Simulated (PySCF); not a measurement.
# From one method to the next for TeF

Aim: see what other levels and later steps give for TeF.

Computed with PySCF 2.14.0. Level: method and basis as typed in the scripts.

5 further runs of the same task are left out: 2 for a known fault of the program, 3 that didn't finish.

### 1 Where the work starts

TeF: 2 atoms, charge 0, spin multiplicity 2.

Bond lengths: Te1–F2 1.838 Å.

### 2 The run that the others are compared with

input.py

```python
from pyscf import gto, dft

mol = gto.M(
    atom='Te 0 0 0; F 0 0 1.838',
    basis='lanl2dz',
    ecp={'Te': 'lanl2dz'},
    charge=0,
    spin=1,
    verbose=4,
)
mf = dft.UKS(mol, xc='mn15')
mf.kernel()
mf.stability(internal=True, external=True)
mf.dip_moment()
print('orbital energies (hartree):', [e[max(0, n-3):n+3].round(4) for e, n in zip(mf.mo_energy, mol.nelec)])
```

Launch:

```console
$ python input.py
```

The program printed:

```text
PySCF version 2.14.0

[INPUT] verbose = 4
[INPUT] num. atoms = 2
[INPUT] num. electrons = 15
[INPUT] charge = 0
[INPUT] spin (= nelec alpha-beta = 2S) = 1
[INPUT] symmetry False subgroup None
[INPUT] Mole.unit = angstrom
[INPUT] Symbol           X                Y                Z      unit          X                Y                Z       unit  Magmom
[INPUT]  1 Te     0.000000000000   0.000000000000   0.000000000000 AA    0.000000000000   0.000000000000   0.000000000000 Bohr   0.0
[INPUT]  2 F      0.000000000000   0.000000000000   1.838000000000 AA    0.000000000000   0.000000000000   3.473316616951 Bohr   0.0

nuclear repulsion = 15.5470997767573
number of shells = 9
number of NR pGTOs = 37
number of NR cGTOs = 17
basis = lanl2dz
ecp = {'Te': 'lanl2dz'}

******** <class 'pyscf.dft.uks.UKS'> ********
method = UKS
initial guess = minao
damping factor = 0
level_shift factor = 0
DIIS = <class 'pyscf.scf.diis.CDIIS'>
diis_start_cycle = 1
diis_space = 8
diis_damp = 0
SCF conv_tol = 1e-09
SCF conv_tol_grad = None
SCF max_cycles = 50
direct_scf = True
direct_scf_tol = 1e-13
number electrons alpha = 8  beta = 7
XC library pyscf.dft.libxc version 7.0.0
    S. Lehtola, C. Steigemann, M. J.T. Oliveira, and M. A.L. Marques.,  SoftwareX 7, 1–5 (2018)
XC functionals = mn15
    H. S. Yu, X. He, S. L. Li, and D. G. Truhlar.,  Chem. Sci. 7, 5032-5051 (2016)
    H. S. Yu, X. He, S. L. Li, and D. G. Truhlar.,  Chem. Sci. 7, 5032-5051 (2016)
radial grids:
    Treutler-Ahlrichs [JCP 102, 346 (1995); DOI:10.1063/1.469408] (M4) radial grids

becke partition: Becke, JCP 88, 2547 (1988); DOI:10.1063/1.454033
pruning grids: <function nwchem_prune>
grids dens level: 3
symmetrized grids: False
atomic radii adjust function: <function treutler_atomic_radii_adjust>
small_rho_cutoff = 0
Set gradient conv threshold to 3.16228e-05
tot grids = 36224
init E= -103.9089791304
[... the frontier-level lines of each cycle are left out ...]

cycle= 1 E= -107.590745139172  delta_E= -3.68  |g|= 0.504  |ddm|= 2.28
cycle= 2 E= -107.128147211498  delta_E= 0.463  |g|=  1.2  |ddm|= 1.16
cycle= 3 E= -107.717973837012  delta_E= -0.59  |g|= 0.0146  |ddm|= 0.762
cycle= 4 E= -107.718224459749  delta_E= -0.000251  |g|= 0.00557  |ddm|= 0.0361
cycle= 5 E= -107.71824741356  delta_E= -2.3e-05  |g|= 0.000754  |ddm|= 0.00653
cycle= 6 E= -107.718249475261  delta_E= -2.06e-06  |g|= 0.000457  |ddm|= 0.0025
cycle= 7 E= -107.718249777071  delta_E= -3.02e-07  |g|= 6.67e-05  |ddm|= 0.00109
cycle= 8 E= -107.718249782318  delta_E= -5.25e-09  |g|= 1.06e-05  |ddm|= 0.000151
cycle= 9 E= -107.718249782404  delta_E= -8.62e-11  |g|= 1.72e-06  |ddm|= 1.61e-05
Extra cycle  E= -107.718249782409  delta_E= -4.8e-12  |g|= 2.48e-06  |ddm|= 6.28e-06
converged SCF energy = -107.718249782409  <S^2> = 0.75076562  2S+1 = 2.0007655
uhf_internal: lowest eigs of H = [2.88292197e-06 2.19464527e-01 2.63201070e-01]
<class 'pyscf.dft.uks.UKS'> wavefunction is stable in the internal stability analysis
uhf_real2complex: lowest eigs of H = [-0.05601191  0.07128901  0.08715558]
<class 'pyscf.dft.uks.UKS'> wavefunction has an real -> complex instability
uhf_external: lowest eigs of H = [-0.09446688 -0.0430029   0.04584074]
<class 'pyscf.dft.uks.UKS'> wavefunction has an UHF/UKS -> GHF/GKS instability
Dipole moment(X, Y, Z, Debye): -0.00000,  0.00000, -2.56957
orbital energies (hartree): [array([-0.4827, -0.2771, -0.2725, -0.0564,  0.3175,  0.3376]), array([-0.472 , -0.4708, -0.2476, -0.1705, -0.0488,  0.3349])]
```

It took 4.4 s on 1 thread, shared host.

It gives: E(SCF) = -107.718250 Eh, 9 cycles, ⟨S²⟩ = 0.751, μ = 2.57 D, internal stable; real -> complex unstable; UHF/UKS -> GHF/GKS unstable.

The bond length is a typed value, not an optimised one.

### 3 Wb97x

Run 1 changes functional: mn15 → wb97x.

input.py: that of step 2 with these lines changed.

```diff
@@ -10,3 +10,3 @@
 )
-mf = dft.UKS(mol, xc='mn15')
+mf = dft.UKS(mol, xc='wb97x')
 mf.kernel()
```

Launch:

```console
$ python input.py
```

The program printed:

```text
[... 37 set-up lines left out, the same as in an earlier log ...]
XC functionals = wb97x
    J.-D. Chai and M. Head-Gordon.,  J. Chem. Phys. 128, 084106 (2008)
[... 11 set-up lines left out, the same as in an earlier log ...]
init E= -103.912215120682
[... the frontier-level lines of each cycle are left out ...]

cycle= 1 E= -107.743941231201  delta_E= -3.83  |g|= 0.452  |ddm|= 2.21
cycle= 2 E= -107.699038462298  delta_E= 0.0449  |g|= 0.62  |ddm|= 0.683
cycle= 3 E= -107.831925043637  delta_E= -0.133  |g|= 0.0101  |ddm|= 0.356
cycle= 4 E= -107.832037846739  delta_E= -0.000113  |g|= 0.00326  |ddm|= 0.0185
cycle= 5 E= -107.832045829863  delta_E= -7.98e-06  |g|= 0.000395  |ddm|= 0.00541
cycle= 6 E= -107.832046077297  delta_E= -2.47e-07  |g|= 7.06e-05  |ddm|= 0.00102
cycle= 7 E= -107.832046089992  delta_E= -1.27e-08  |g|= 2.46e-05  |ddm|= 0.000185
cycle= 8 E= -107.832046095198  delta_E= -5.21e-09  |g|= 2.07e-05  |ddm|= 0.000117
cycle= 9 E= -107.832046099804  delta_E= -4.61e-09  |g|= 2.06e-05  |ddm|= 0.000107
cycle= 10 E= -107.832046106415  delta_E= -6.61e-09  |g|= 2.06e-05  |ddm|= 0.000154
cycle= 11 E= -107.832046120578  delta_E= -1.42e-08  |g|= 2.05e-05  |ddm|= 0.00033
cycle= 12 E= -107.832046254461  delta_E= -1.34e-07  |g|= 2.01e-05  |ddm|= 0.00316
cycle= 13 E= -107.832047169902  delta_E= -9.15e-07  |g|= 3.5e-05  |ddm|= 0.027
cycle= 14 E= -107.832047139205  delta_E= 3.07e-08  |g|= 3.08e-05  |ddm|= 0.00129
cycle= 15 E= -107.832047409486  delta_E= -2.7e-07  |g|= 0.000123  |ddm|= 0.0361
cycle= 16 E= -107.83204739815  delta_E= 1.13e-08  |g|= 0.000125  |ddm|= 0.00149
cycle= 17 E= -107.832047399916  delta_E= -1.77e-09  |g|= 0.000129  |ddm|= 0.000448
cycle= 18 E= -107.83204743013  delta_E= -3.02e-08  |g|= 8.57e-05  |ddm|= 0.00229
cycle= 19 E= -107.832047466353  delta_E= -3.62e-08  |g|= 3.62e-06  |ddm|= 0.00783
cycle= 20 E= -107.832047462148  delta_E= 4.2e-09  |g|= 1.43e-05  |ddm|= 0.00324
cycle= 21 E= -107.832047466359  delta_E= -4.21e-09  |g|= 2.81e-06  |ddm|= 0.00292
cycle= 22 E= -107.832047466382  delta_E= -2.32e-11  |g|= 7.61e-08  |ddm|= 0.000126
Extra cycle  E= -107.832047466382  delta_E=    0  |g|= 3.59e-08  |ddm|= 1.87e-07
converged SCF energy = -107.832047466382  <S^2> = 0.75102331  2S+1 = 2.0010231
uhf_internal: lowest eigs of H = [0.00071345 0.15266478 0.28143559]
<class 'pyscf.dft.uks.UKS'> wavefunction is stable in the internal stability analysis
uhf_real2complex: lowest eigs of H = [-0.01398763  0.09559023  0.0970909 ]
<class 'pyscf.dft.uks.UKS'> wavefunction has an real -> complex instability
uhf_external: lowest eigs of H = [-0.01841524 -0.01444217  0.05555611]
<class 'pyscf.dft.uks.UKS'> wavefunction has an UHF/UKS -> GHF/GKS instability
Dipole moment(X, Y, Z, Debye): -0.00000,  0.00000, -2.67958
orbital energies (hartree): [array([-0.5387, -0.367 , -0.3331,  0.0017,  0.393 ,  0.4085]), array([-0.5307, -0.524 , -0.3197, -0.092 ,  0.0116,  0.3983])]
```

Wall time 3.9 s (1 thread, shared host).

Result: E(SCF) = -107.832047 Eh, ⟨S²⟩ = 0.751, μ = 2.68 D, internal stable; real -> complex unstable; UHF/UKS -> GHF/GKS unstable.

### 4 Pbe0

Run 2 changes functional: mn15 → pbe0.

input.py: that of step 2 with these lines changed.

```diff
@@ -10,3 +10,3 @@
 )
-mf = dft.UKS(mol, xc='mn15')
+mf = dft.UKS(mol, xc='pbe0')
 mf.kernel()
```

Launch:

```console
$ python input.py
```

The program printed:

```text
[... 37 set-up lines left out, the same as in an earlier log ...]
XC functionals = pbe0
    C. Adamo and V. Barone.,  J. Chem. Phys. 110, 6158 (1999)
    M. Ernzerhof and G. E. Scuseria.,  J. Chem. Phys. 110, 5029 (1999)
[... 11 set-up lines left out, the same as in an earlier log ...]
init E= -103.978485587066
[... the frontier-level lines of each cycle are left out ...]

cycle= 1 E= -107.620502253915  delta_E= -3.64  |g|= 0.509  |ddm|= 2.35
cycle= 2 E= -106.98526116848  delta_E= 0.635  |g|= 1.33  |ddm|= 1.32
cycle= 3 E= -107.768631238232  delta_E= -0.783  |g|= 0.0273  |ddm|= 0.889
cycle= 4 E= -107.769271487942  delta_E= -0.00064  |g|= 0.00527  |ddm|= 0.0536
cycle= 5 E= -107.769305992237  delta_E= -3.45e-05  |g|= 0.00118  |ddm|= 0.0103
cycle= 6 E= -107.76930899175  delta_E= -3e-06  |g|= 0.000558  |ddm|= 0.00331
cycle= 7 E= -107.769309238718  delta_E= -2.47e-07  |g|= 5.7e-05  |ddm|= 0.000874
cycle= 8 E= -107.769309244333  delta_E= -5.61e-09  |g|= 1.49e-05  |ddm|= 0.000145
cycle= 9 E= -107.769309244742  delta_E= -4.09e-10  |g|= 5.5e-06  |ddm|= 4.11e-05
Extra cycle  E= -107.769309244745  delta_E= -2.96e-12  |g|= 9e-06  |ddm|= 1.28e-05
converged SCF energy = -107.769309244745  <S^2> = 0.75068822  2S+1 = 2.0006881
uhf_internal: lowest eigs of H = [-1.22684434e-07  1.24394154e-01  2.69873794e-01]
<class 'pyscf.dft.uks.UKS'> wavefunction is stable in the internal stability analysis
uhf_real2complex: lowest eigs of H = [0.00101998 0.09569929 0.09792674]
<class 'pyscf.dft.uks.UKS'> wavefunction is stable in the real -> complex stability analysis
uhf_external: lowest eigs of H = [-0.03088944 -0.00841454  0.05345452]
<class 'pyscf.dft.uks.UKS'> wavefunction has an UHF/UKS -> GHF/GKS instability
Dipole moment(X, Y, Z, Debye): -0.00000, -0.00000, -2.58027
orbital energies (hartree): [array([-0.4471, -0.2869, -0.249 , -0.0809,  0.306 ,  0.3311]), array([-0.4435, -0.4339, -0.2364, -0.1612, -0.0665,  0.3372])]
```

Run time: 2.4 s. Hardware: 1 thread, shared host.

Outcome: E(SCF) = -107.769309 Eh, 9 cycles, ⟨S²⟩ = 0.751, μ = 2.58 D, internal stable; real -> complex stable; UHF/UKS -> GHF/GKS unstable.

### 5 Revpbe

Run 3 changes functional: mn15 → revpbe.

input.py: that of step 2 with these lines changed.

```diff
@@ -10,3 +10,3 @@
 )
-mf = dft.UKS(mol, xc='mn15')
+mf = dft.UKS(mol, xc='revpbe')
 mf.kernel()
```

Launch:

```console
$ python input.py
```

The program printed:

```text
[... 37 set-up lines left out, the same as in an earlier log ...]
XC functionals = revpbe
    Y. Zhang and W. Yang.,  Phys. Rev. Lett. 80, 890 (1998)
    J. P. Perdew, K. Burke, and M. Ernzerhof.,  Phys. Rev. Lett. 77, 3865 (1996)
    J. P. Perdew, K. Burke, and M. Ernzerhof.,  Phys. Rev. Lett. 78, 1396 (1997)
[... 11 set-up lines left out, the same as in an earlier log ...]
init E= -104.168137433945
[... the frontier-level lines of each cycle are left out ...]

cycle= 1 E= -107.638193964972  delta_E= -3.47  |g|= 0.589  |ddm|=  2.4
cycle= 2 E= -105.942551393405  delta_E=  1.7  |g|= 1.83  |ddm|= 1.92
cycle= 3 E= -107.846238576364  delta_E= -1.9  |g|= 0.0692  |ddm|= 1.55
cycle= 4 E= -107.849193429112  delta_E= -0.00295  |g|= 0.0299  |ddm|= 0.147
cycle= 5 E= -107.849746264859  delta_E= -0.000553  |g|= 0.00507  |ddm|= 0.0404
cycle= 6 E= -107.849759662566  delta_E= -1.34e-05  |g|= 0.000419  |ddm|= 0.00428
cycle= 7 E= -107.849759753808  delta_E= -9.12e-08  |g|= 0.000126  |ddm|= 0.000573
cycle= 8 E= -107.84975976414  delta_E= -1.03e-08  |g|= 8.98e-06  |ddm|= 0.000139
cycle= 9 E= -107.849759764175  delta_E= -3.5e-11  |g|= 5.11e-07  |ddm|= 1.06e-05
Extra cycle  E= -107.849759764174  delta_E= 4.41e-13  |g|= 1.42e-06  |ddm|= 6.84e-06
converged SCF energy = -107.849759764174  <S^2> = 0.75038861  2S+1 = 2.0003886
uhf_internal: lowest eigs of H = [-5.67398548e-07  1.16862624e-01  2.58451560e-01]
<class 'pyscf.dft.uks.UKS'> wavefunction is stable in the internal stability analysis
uhf_real2complex: lowest eigs of H = [7.27787223e-18 6.19187689e-03 9.14295377e-02]
<class 'pyscf.dft.uks.UKS'> wavefunction is stable in the real -> complex stability analysis
uhf_external: lowest eigs of H = [-0.03571405 -0.00917836  0.05081416]
<class 'pyscf.dft.uks.UKS'> wavefunction has an UHF/UKS -> GHF/GKS instability
Dipole moment(X, Y, Z, Debye): -0.00000,  0.00000, -2.23129
orbital energies (hartree): [array([-0.3665, -0.2382, -0.2024, -0.111 ,  0.2763,  0.3003]), array([-0.3647, -0.3628, -0.1925, -0.1894, -0.0981,  0.3052])]
```

Wall time 2.2 s (1 thread, shared host).

Outcome: E(SCF) = -107.849760 Eh, 9 cycles, ⟨S²⟩ = 0.750, μ = 2.23 D, internal stable; real -> complex stable; UHF/UKS -> GHF/GKS unstable.

### 6 MP2 (UHF)

Run 4 changes step after the SCF: stability → mp2; SCF type: UKS → UHF; functional: mn15 → none (Hartree–Fock); frozen orbitals: none → 1.

input.py: that of step 2 with these lines changed.

```diff
@@ -1,2 +1,2 @@
-from pyscf import gto, dft
+from pyscf import gto, scf, mp
 
@@ -10,5 +10,5 @@
 )
-mf = dft.UKS(mol, xc='mn15')
+mf = scf.UHF(mol)
 mf.kernel()
-mf.stability(internal=True, external=True)
+mp.MP2(mf, frozen=1).kernel()
 mf.dip_moment()
```

Launch:

```console
$ python input.py
```

The program printed:

```text
[... 20 set-up lines left out, the same as in an earlier log ...]
******** <class 'pyscf.scf.uhf.UHF'> ********
method = UHF
[... 14 set-up lines left out, the same as in an earlier log ...]
init E= -103.16666309196
[... the frontier-level lines of each cycle are left out ...]

cycle= 1 E= -107.214034866837  delta_E= -4.05  |g|= 0.376  |ddm|= 2.26
cycle= 2 E= -107.253608568509  delta_E= -0.0396  |g|= 0.246  |ddm|= 0.45
cycle= 3 E= -107.274074681377  delta_E= -0.0205  |g|= 0.0216  |ddm|= 0.157
cycle= 4 E= -107.274419077513  delta_E= -0.000344  |g|= 0.00503  |ddm|= 0.0269
cycle= 5 E= -107.274459179621  delta_E= -4.01e-05  |g|= 0.00102  |ddm|= 0.0118
cycle= 6 E= -107.274461286448  delta_E= -2.11e-06  |g|= 0.000216  |ddm|= 0.00276
cycle= 7 E= -107.274461368813  delta_E= -8.24e-08  |g|= 7e-05  |ddm|= 0.000482
cycle= 8 E= -107.274461376877  delta_E= -8.06e-09  |g|= 1.72e-05  |ddm|= 0.000153
cycle= 9 E= -107.274461377417  delta_E= -5.4e-10  |g|= 5.31e-06  |ddm|= 4.16e-05
Extra cycle  E= -107.274461377463  delta_E= -4.59e-11  |g|= 3.82e-06  |ddm|= 7.73e-06
converged SCF energy = -107.274461377463  <S^2> = 0.75224081  2S+1 = 2.0022396

******** <class 'pyscf.mp.ump2.UMP2'> ********
nocc = (np.int64(7), np.int64(6)), nmo = (16, 16)
frozen orbitals 1
E(UMP2) = -107.415469236351  E_corr = -0.141007858887707
E(SCS-UMP2) = -107.411153565772  E_corr = -0.136692188308636
E_corr(same-spin) = -0.0375198950268603
E_corr(oppo-spin) = -0.103487963860847
Dipole moment(X, Y, Z, Debye):  0.00000,  0.00000, -3.26764
orbital energies (hartree): [array([-0.597 , -0.3953, -0.3502,  0.0454,  0.4222,  0.4532]), array([-0.624 , -0.5733, -0.3246, -0.0307,  0.0668,  0.4619])]
```

Run time: 0.62 s. Hardware: 1 thread, shared host.

This run: E(SCF) = -107.274461 Eh, 9 cycles, E(MP2) − E(SCF) = -0.14101 Eh, ⟨S²⟩ = 0.752, μ = 3.27 D (of the SCF density).

(Part 1 of 2 ends here.)
